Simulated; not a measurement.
# KPO4: one candidate structure, part 2 of 2

Where does KPO4 go from the start given, structure listed in a database for this formula (I-42d, No. 122)?

DFT PBE, scalar-relativistic, plane waves, PAW.

## (4) Results

This closing draws on all 2 parts. Changes of volume or cell count from the first structure of part 1.

Formation energies count from the elements, computed with the same settings in runs not shown here.

```
                          quantity                                                                      value
               cell (conventional)  a = 7.821 Å, b = 7.821 Å, c = 7.171 Å, α = 90.00°, β = 90.00°, γ = 90.00°
                       space group                                                         I4_1/amd (No. 141)
                            volume                                                              18.28 Å³/atom
                   gap on the mesh                                                               none (metal)
formation energy from the elements                                                             -1.564 eV/atom
                    largest moment                                                                    0.37 μB
```

In words: The structure ended in another space group than at the start: I-42d to I4_1/amd. With -1.56 eV/atom it lies under the elements, which doesn't yet make it stable against other compounds of them.

Wall times with 12 atoms in the input: PBE single point, 15 s; PBE cell relaxation, 26 min. They ran on one thread of Arm Neoverse V1. Launch command: `dft run input.yaml --threads 1 --pin off --max-ram 2560MiB --backend cpu --events-out ev --progress --plain --runs-dir out`. The times give a sense of scale, and aren't a controlled comparison. The hosts were shared with other jobs. The program was a development build.
